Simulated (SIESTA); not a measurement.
**BIr under changes of volume**

One of the cells (10.832 Å³/atom); the others are scaled copies at fixed shape and fractional positions:

```
CELL_PARAMETERS angstrom
3.04211 0.00000 0.00000
-1.52105 2.63454 0.00000
0.00000 0.00000 2.70297
ATOMIC_POSITIONS crystal
Ir 0.66667 0.33333 0.00000
B 0.00000 0.00000 0.50000
```

The cell comes from a database or a generator and needn't be the stable form of this composition.

```yaml
Program: SIESTA 5.4.2
Functional: LDA
Potentials_or_basis: PseudoDojo 0.4 standard (LDA files)
Basis: DZP (energy shift 0.003 Ry; two zetas on semicore shells)
Grid_cutoff: 800 Ry
Energy_shift: 0.003 Ry
k_mesh: 10 × 10 × 10
Occupations: fermi-dirac, width 0.05 eV
Spin: no spin polarisation
```

| volume (Å³/atom) | energy over the lowest point (meV/atom) | pressure (GPa) |
| --- | --- | --- |
| 10.182 | ? | ? |
| 10.398 | 2.90 | 5.9 |
| 10.615 | 0.00 | -1.4 |
| 10.832 | 6.41 | -7.9 |
| 11.048 | 21.24 | -13.8 |
| 11.265 | 43.56 | -19.0 |
| 11.481 | 72.55 | -23.7 |

What does the run at 10.182 Å³/atom give?

Energy over the lowest point 16.33 meV/atom; pressure 14.2 GPa.

Worked out: A Birch-Murnaghan fit of order 3 (a polynomial in V^(-2/3)) to the other rows has its minimum at 10.57 Å³/atom with B0 = V·E''(V) = 344 GPa and B' = 4.3 at fixed shape and positions, which overstates the stiffness. It gives 16.19 meV/atom at 10.182 Å³/atom, against the run's 16.33, and -dE/dV = 14.0 GPa, against 14.2.

Energies are extrapolated to zero smearing.

Caveats: short orbitals over semicore shells can move pressures by several GPa; the basis of atomic orbitals isn't converged, which shifts pressures, moduli and gaps.

Time and hardware: 7 timed runs behind this (LDA single point; inputs of 2 atoms) took 69 to 90 s of wall time each (median 84 s), on one thread of Arm Neoverse V1. Launch command of the longest: `siesta BIr.fdf > BIr.out 2>&1`. The hosts were shared with other jobs, which can slow a run.
